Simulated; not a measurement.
# C3H10BN: trial inputs and their diagnosis

3 inputs were typed for C3H10BN. Each is run as it stands; the log then has to tell whether the result can be used.

The runs use an electronic-structure code, Gaussian basis; the settings change from run to run.

### Step 1. The relaxed structure

An earlier PBE0-D4 in a triple-zeta def2 set relaxation fixed the geometry.

SMILES `CNB(C)C`, 15 atoms, charge 0, spin multiplicity 1.

Atoms are counted from 1 here; the program's logs count them from 0.

Bond lengths: C1–N2 1.442 Å, C1–H6 1.095 Å, C1–H7 1.095 Å, C1–H8 1.089 Å, N2–B3 1.399 Å, N2–H9 1.008 Å, B3–C4 1.578 Å, B3–C5 1.581 Å, C4–H10 1.091 Å, C4–H11 1.095 Å, C4–H12 1.096 Å, C5–H13 1.094 Å, C5–H14 1.096 Å, C5–H15 1.095 Å. Angles: N2–C1–H6 111.6°, N2–C1–H7 111.7°, N2–C1–H8 110.0°, H6–C1–H7 107.9°, H6–C1–H8 107.8°, H7–C1–H8 107.8°, C1–N2–B3 129.7°, C1–N2–H9 113.2°, B3–N2–H9 117.1°, N2–B3–C4 122.7°, N2–B3–C5 118.0°, C4–B3–C5 119.3°, B3–C4–H10 116.2°, B3–C4–H11 110.0°, B3–C4–H12 109.7°, H10–C4–H11 107.5°, H10–C4–H12 107.4°, H11–C4–H12 105.5° and more.

### Step 2. Try 1

The input, in.yaml:

```yaml
crystal:
  periodic: [false, false, false]
  atoms:
    - {symbol: C, position_ang: [-1.262125, -1.005236, 1.389285]}
    - {symbol: N, position_ang: [-0.635176, 0.173022, 0.843955]}
    - {symbol: B, position_ang: [0.242431, 0.299666, -0.238463]}
    - {symbol: C, position_ang: [0.720457, -0.934338, -1.098843]}
    - {symbol: C, position_ang: [0.764749, 1.745897, -0.605289]}
    - {symbol: H, position_ang: [-0.996579, -1.152671, 2.441324]}
    - {symbol: H, position_ang: [-2.353907, -0.950061, 1.322848]}
    - {symbol: H, position_ang: [-0.940273, -1.887382, 0.838739]}
    - {symbol: H, position_ang: [-0.887498, 1.018727, 1.331884]}
    - {symbol: H, position_ang: [0.365211, -1.913976, -0.774262]}
    - {symbol: H, position_ang: [1.814821, -0.972360, -1.124980]}
    - {symbol: H, position_ang: [0.407687, -0.801591, -2.140740]}
    - {symbol: H, position_ang: [0.376520, 2.539568, 0.040178]}
    - {symbol: H, position_ang: [0.503431, 2.002708, -1.637772]}
    - {symbol: H, position_ang: [1.858449, 1.787325, -0.558266]}
basis:
  gaussian: {orbitals: def2-TZVPD, final_grid: {core_spheres: 1, valence_spheres: 1, degree: 5}}
hamiltonian: {xc: {name: PBE}}
output: {forces: true}
```

The run is started by

```
$ dft run in.yaml --threads 4 --pin off --events-out ev --progress --plain --max-ram 10444MiB
```

Standard output, cut to the lines that bear on the results:

```text
Functional definition: PBE
  name "PBE"
  cite "Perdew, Burke & Ernzerhof, Phys. Rev. Lett. 77, 3865 (1996) doi:10.1103/PhysRevLett.77.3865"
  parent pbe
[...]
1376 factors; their error is unknown
[...]
a density is far from that of the atoms, so the factors are made again for it
2020 factors; integrals over basis functions are off by at most 8.4e-4 eV
mean field -5412.54518564 eV, -198.9073668174 hartree, gradient 1.6e-5 eV, S^2 0.000000; 0 other end points of the search recorded, 0 dependent functions left out
[...]
reference -5412.54526739 eV, -198.9073698217 hartree; 20, 20 occupied and 255, 255 virtual orbitals, 2020 factors
Total energy: -5412.54526739 eV, -198.9073698217 hartree
Atom 0 at    -1.262125    -1.005236     1.389285 Å, force     6.432993    11.059293    -6.641126 eV/Å
Atom 1 at    -0.635176     0.173022     0.843955 Å, force     2.456165    -8.758228    -4.327502 eV/Å
Atom 2 at     0.242431     0.299666    -0.238463 Å, force    -4.524274     6.928732     7.116137 eV/Å
Atom 3 at     0.720457    -0.934338    -1.098843 Å, force     3.614971     4.993932    -4.748926 eV/Å
Atom 4 at     0.764749     1.745897    -0.605289 Å, force    -0.595735   -11.500340    -1.466690 eV/Å
Atom 5 at    -0.996579    -1.152671     2.441324 Å, force    -0.219514     0.964816    -5.452839 eV/Å
Atom 6 at    -2.353907    -0.950061     1.322848 Å, force     5.928000     0.156145    -0.670146 eV/Å
Atom 7 at    -0.940273    -1.887382     0.838739 Å, force    -2.632320    -9.329089     1.773185 eV/Å
Atom 8 at    -0.887498     1.018727     1.331884 Å, force    -0.845381     0.643180     1.089689 eV/Å
Atom 9 at     0.365211    -1.913976    -0.774262 Å, force    -3.096505    11.161870     5.214448 eV/Å
Atom 10 at     1.814821    -0.972360    -1.124980 Å, force    -3.864765    -1.594082     1.447878 eV/Å
Atom 11 at     0.407687    -0.801591    -2.140740 Å, force     0.125130    -1.671397     4.245469 eV/Å
Atom 12 at     0.376520     2.539568     0.040178 Å, force     1.829753    -0.709574    -2.722555 eV/Å
Atom 13 at     0.503431     2.002708    -1.637772 Å, force     1.285875    -1.732838     5.387869 eV/Å
Atom 14 at     1.858449     1.787325    -0.558266 Å, force    -5.894394    -0.612419    -0.244890 eV/Å
Dipole moment:     0.065039    -0.171465    -0.133750 e Å
```

Wall time 10 s (4 threads of Arm Neoverse V2, shared host); peak memory 0.94 GiB.

What is wrong: The run converged, but a converged run isn't a right one. The integration grid is far too coarse. Its energy carries the error of the grid. To mend it, drop final_grid and take the default grid.

### Step 3. Try 2

The input, in.yaml:

```yaml
crystal:
  periodic: [false, false, false]
  atoms:
    - {symbol: C, position_ang: [-1.211640, -0.965027, 1.333714]}
    - {symbol: N, position_ang: [-0.609769, 0.166101, 0.810197]}
    - {symbol: B, position_ang: [0.232734, 0.287679, -0.228925]}
    - {symbol: C, position_ang: [0.691639, -0.896964, -1.054889]}
    - {symbol: C, position_ang: [0.734159, 1.676061, -0.581077]}
    - {symbol: H, position_ang: [-0.956716, -1.106564, 2.343671]}
    - {symbol: H, position_ang: [-2.259750, -0.912059, 1.269934]}
    - {symbol: H, position_ang: [-0.902662, -1.811886, 0.805190]}
    - {symbol: H, position_ang: [-0.851998, 0.977978, 1.278608]}
    - {symbol: H, position_ang: [0.350603, -1.837417, -0.743291]}
    - {symbol: H, position_ang: [1.742228, -0.933465, -1.079981]}
    - {symbol: H, position_ang: [0.391380, -0.769528, -2.055110]}
    - {symbol: H, position_ang: [0.361459, 2.437985, 0.038571]}
    - {symbol: H, position_ang: [0.483293, 1.922599, -1.572261]}
    - {symbol: H, position_ang: [1.784111, 1.715832, -0.535936]}
basis:
  gaussian: {orbitals: ANO-RCC-VTZP}
total_charge: 4
hamiltonian: {xc: {name: wB97}}
output: {forces: true}
```

The command is unchanged.

Standard output, cut to the lines that bear on the results:

```text
Functional definition: wB97
  name "wB97"
  cite "Chai & Head-Gordon, J. Chem. Phys. 128, 084106 (2008) doi:10.1063/1.2834918"
  cite "Becke, J. Chem. Phys. 107, 8554 (1997) doi:10.1063/1.475007"
[...]
  # The coefficients of nought are those of the uniform gas.
[...]
      + integral(e_c_pw_opposite_spin*poly(b97_u_opposite, 1, cos1, cos2, cos3, cos4))
1732 factors; their error is unknown
739 factors; integrals over basis functions are off by at most 1.8e-5 eV
[...]
mean field -5364.82392087 eV, -197.1536426839 hartree, gradient 3.0e-5 eV, S^2 0.000000; 2 other end points of the search recorded, 0 dependent functions left out
[...]
reference -5364.82391367 eV, -197.1536424191 hartree; 18, 18 occupied and 272, 272 virtual orbitals, 1732 factors
Total energy: -5364.82391367 eV, -197.1536424191 hartree
Relativity: scalar
[...]
Atom 5 at    -0.956716    -1.106564     2.343671 Å, force    -0.646889     0.086243     5.768536 eV/Å
Atom 6 at    -2.259750    -0.912059     1.269934 Å, force    -5.538680     0.728203     1.736053 eV/Å
Atom 7 at    -0.902662    -1.811886     0.805190 Å, force     0.395691    -1.915866    -0.976175 eV/Å
Atom 8 at    -0.851998     0.977978     1.278608 Å, force    -1.373941     3.624470     2.483015 eV/Å
Atom 9 at     0.350603    -1.837417    -0.743291 Å, force    -2.205403    -3.023298     3.588608 eV/Å
Atom 10 at     1.742228    -0.933465    -1.079981 Å, force     2.690722    -0.500334    -0.613548 eV/Å
Atom 11 at     0.391380    -0.769528    -2.055110 Å, force    -0.440223     0.933731    -2.673253 eV/Å
Atom 12 at     0.361459     2.437985     0.038571 Å, force    -2.689662     1.583222     4.383318 eV/Å
Atom 13 at     0.483293     1.922599    -1.572261 Å, force    -0.308367     0.131211    -2.886454 eV/Å
Atom 14 at     1.784111     1.715832    -0.535936 Å, force     2.778368     0.397952    -0.266797 eV/Å
Dipole moment:    -0.315564    -0.012764     0.370472 e Å
```

It took 48 s on 4 threads of Arm Neoverse V2, shared host; peak memory 1.8 GiB.

Diagnosis: The run converged, but a converged run isn't a right one. The charge is far from anything that the molecule holds. Its coordinates are also moved off the relaxed structure (shortest distance 0.97 Å, against 1.01 Å), and have to be restored too. It asks for charge +4; the species has 0. Its energy belongs to another ion. Cure: type the charge that the molecule really has.

### Step 4. Try 3

The input, in.yaml:

```yaml
crystal:
  periodic: [false, false, false]
  atoms:
    - {symbol: C, position_ang: [-2.385072, -1.899622, 2.625369]}
    - {symbol: N, position_ang: [-1.200309, 0.326964, 1.594844]}
    - {symbol: B, position_ang: [0.458129, 0.566287, -0.450630]}
    - {symbol: C, position_ang: [1.361467, -1.765643, -2.076513]}
    - {symbol: C, position_ang: [1.445167, 3.299269, -1.143830]}
    - {symbol: H, position_ang: [-1.883262, -2.178233, 4.613436]}
    - {symbol: H, position_ang: [-4.448241, -1.795357, 2.499822]}
    - {symbol: H, position_ang: [-1.776859, -3.566636, 1.584988]}
    - {symbol: H, position_ang: [-1.677128, 1.925116, 2.516896]}
    - {symbol: H, position_ang: [0.690149, -3.616892, -1.463143]}
    - {symbol: H, position_ang: [3.429517, -1.837495, -2.125906]}
    - {symbol: H, position_ang: [0.770417, -1.514788, -4.045414]}
    - {symbol: H, position_ang: [0.711520, 4.799090, 0.075926]}
    - {symbol: H, position_ang: [0.951347, 3.784570, -3.094942]}
    - {symbol: H, position_ang: [3.511962, 3.377556, -1.054971]}
basis:
  gaussian: {orbitals: aug-cc-pVDZ}
hamiltonian: {xc: {name: r2SCAN0}}
output: {forces: true}
```

The command is unchanged.

Standard output, cut to the lines that bear on the results:

```text
Functional definition: r2SCAN0
  name "r2SCAN0"
  cite "Bursch, Neugebauer, Ehlert & Grimme, J. Chem. Phys. 156, 134105 (2022) doi:10.1063/5.0086040"
  cite "Furness, Kaplan, Ning, Perdew & Sun, J. Phys. Chem. Lett. 11, 8208 (2020) doi:10.1021/acs.jpclett.0c02405"
  cite "Furness, Kaplan, Ning, Perdew & Sun, J. Phys. Chem. Lett. 11, 9248 (2020) doi:10.1021/acs.jpclett.0c03077"
  parent r2scan
[...]
1781 factors; their error is unknown
[...]
mean field -5381.24341074 eV, -197.7570478070 hartree, gradient 2.1e-5 eV, S^2 0.000000; 5 other end points of the search recorded, 0 dependent functions left out
[...]
reference -5381.24345938 eV, -197.7570495945 hartree; 20, 20 occupied and 185, 185 virtual orbitals, 1781 factors
Total energy: -5381.24345938 eV, -197.7570495945 hartree
Atom 0 at    -2.385072    -1.899622     2.625369 Å, force    -1.083477    -1.452908     0.462696 eV/Å
[...]
Atom 5 at    -1.883262    -2.178233     4.613436 Å, force    -0.712998     0.524186    -3.098353 eV/Å
Atom 6 at    -4.448241    -1.795357     2.499822 Å, force     3.230964    -0.168846     0.199107 eV/Å
Atom 7 at    -1.776859    -3.566636     1.584988 Å, force    -0.915441     2.704961     1.615476 eV/Å
Atom 8 at    -1.677128     1.925116     2.516896 Å, force     0.737160    -3.313977    -2.056186 eV/Å
Atom 9 at     0.690149    -3.616892    -1.463143 Å, force     1.042152     2.879243    -0.950876 eV/Å
Atom 10 at     3.429517    -1.837495    -2.125906 Å, force    -3.190221     0.097594     0.087209 eV/Å
Atom 11 at     0.770417    -1.514788    -4.045414 Å, force     0.882273    -0.373249     3.030537 eV/Å
Atom 12 at     0.711520     4.799090     0.075926 Å, force     1.126233    -2.305968    -1.876891 eV/Å
Atom 13 at     0.951347     3.784570    -3.094942 Å, force     0.732230    -0.755400     2.989308 eV/Å
Atom 14 at     3.511962     3.377556    -1.054971 Å, force    -3.177324    -0.107780    -0.125241 eV/Å
Dipole moment:    -0.035455    -0.075460     0.104103 e Å
```

Wall time 21 s (4 threads of Arm Neoverse V2, shared host); peak memory 0.75 GiB.

What is wrong: The run converged, but a converged run isn't a right one. The coordinates are in bohr but typed as ångström. The shortest distance is 1.91 Å (N2–H9), against 1.01 Å in the relaxed molecule. Its energy is no property of the relaxed molecule. To mend it, take the coordinates from the file in ångström.

### Step 5. Summary

| try | level | ended | cause | time |
| --- | --- | --- | --- | --- |
| 1 | PBE/def2-TZVPD | converged | the integration grid is far too coarse | 10 s |
| 2 | wB97/ANO-RCC-VTZP | converged | the charge is far from anything that the molecule holds | 48 s |
| 3 | r2SCAN0/aug-cc-pVDZ | converged | the coordinates are in bohr but typed as ångström | 21 s |

3 converged. The dangerous case is the input that converges on a wrong geometry, charge, spin, basis or grid: often only a look at the input shows it.
